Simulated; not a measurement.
# MoC (triplet): trial inputs and their diagnosis at distance Mo1–C2 = 3.575 Å

2 inputs are run for MoC (triplet) as typed; the log has to tell whether the result can be used and what must change.

Program: an electronic-structure code, Gaussian basis. Level of theory: the settings change from run to run. These are calculated values, not measurements.

### 1 The geometry

The geometry derives from a PBE0/def2-TZVP stationary point (not a proven minimum). One bond is set to the value named and the two fragments are kept rigid. No spin-orbit coupling is included. Elements past krypton take def2 core potentials. Outer-core shells of the metal stay frozen.

2 atoms, charge 0, spin multiplicity 3.

Atoms are counted from 1 here; the program's logs count them from 0.

No contacts short enough for the rule that draws bonds.

### 2 Try 1

in.yaml reads:

```yaml
crystal:
  periodic: [false, false, false]
  atoms:
    - {symbol: Mo, position_ang: [0.000000, 0.000000, 0.000000]}
    - {symbol: C, position_ang: [0.000000, 0.000000, 3.575000]}
basis:
  gaussian: {orbitals: def2-SVP}
magnetization: {spin_polarized: false, initial_magnetization: 2}
correlation: {method: mp2, frozen_orbitals: {Mo: 9}}
scf: {lower_state_search: full}
```

Run with:

```
dft run in.yaml --threads 1 --pin off --events-out ev --progress --plain --max-ram 2393MiB
```

Output:

```text
Functional definition: HF
  name "HF"
  cite "Fock, Z. Phys. 61, 126 (1930) doi:10.1007/BF01340294"
  parent pbe
  exchange = exact_x
  correlation = 0
Error: "frozen_orbitals" has no count for C
```

Run time: 0.03 s. Hardware: 1 thread of Arm Neoverse V1, shared host.

What is wrong: The run was refused. The frozen-orbital counts are incomplete or too large. Cure: leave frozen_orbitals out, or give each element a count that its core has.

### 3 Try 2

in.yaml reads:

```yaml
crystal:
  periodic: [false, false, false]
  atoms:
    - {symbol: Mo, position_ang: [0.000000, 0.000000, 0.000000]}
    - {symbol: C, position_ang: [0.000000, 0.000000, 3.575000]}
basis:
  gaussian: {orbitals: def2-SVP}
correlation: {active_space: {window: {electrons: 4, orbitals: 4}}}
magnetization: {spin_polarized: true, initial_magnetization: 2}
```

Same command.

Output:

```text
Error: invalid value for `correlation.active_space`: it starts from restricted Hartree–Fock orbitals; set hamiltonian.xc: hf without magnetization.spin_polarized
```

Wall time 0.03 s (1 thread of Arm Neoverse V1, shared host).

What is wrong: The run was refused. An active space is asked on unrestricted orbitals. To mend it, drop spin_polarized: true.

### 4 Summary

```csv
try,level,ended,cause,time
1,MP2 on ROHF/def2-SVP,refused,the frozen-orbital counts are incomplete or too large,0.03 s
2,"CASSCF(4,4)/def2-SVP",refused,an active space is asked on unrestricted orbitals,0.03 s
```

2 refused.
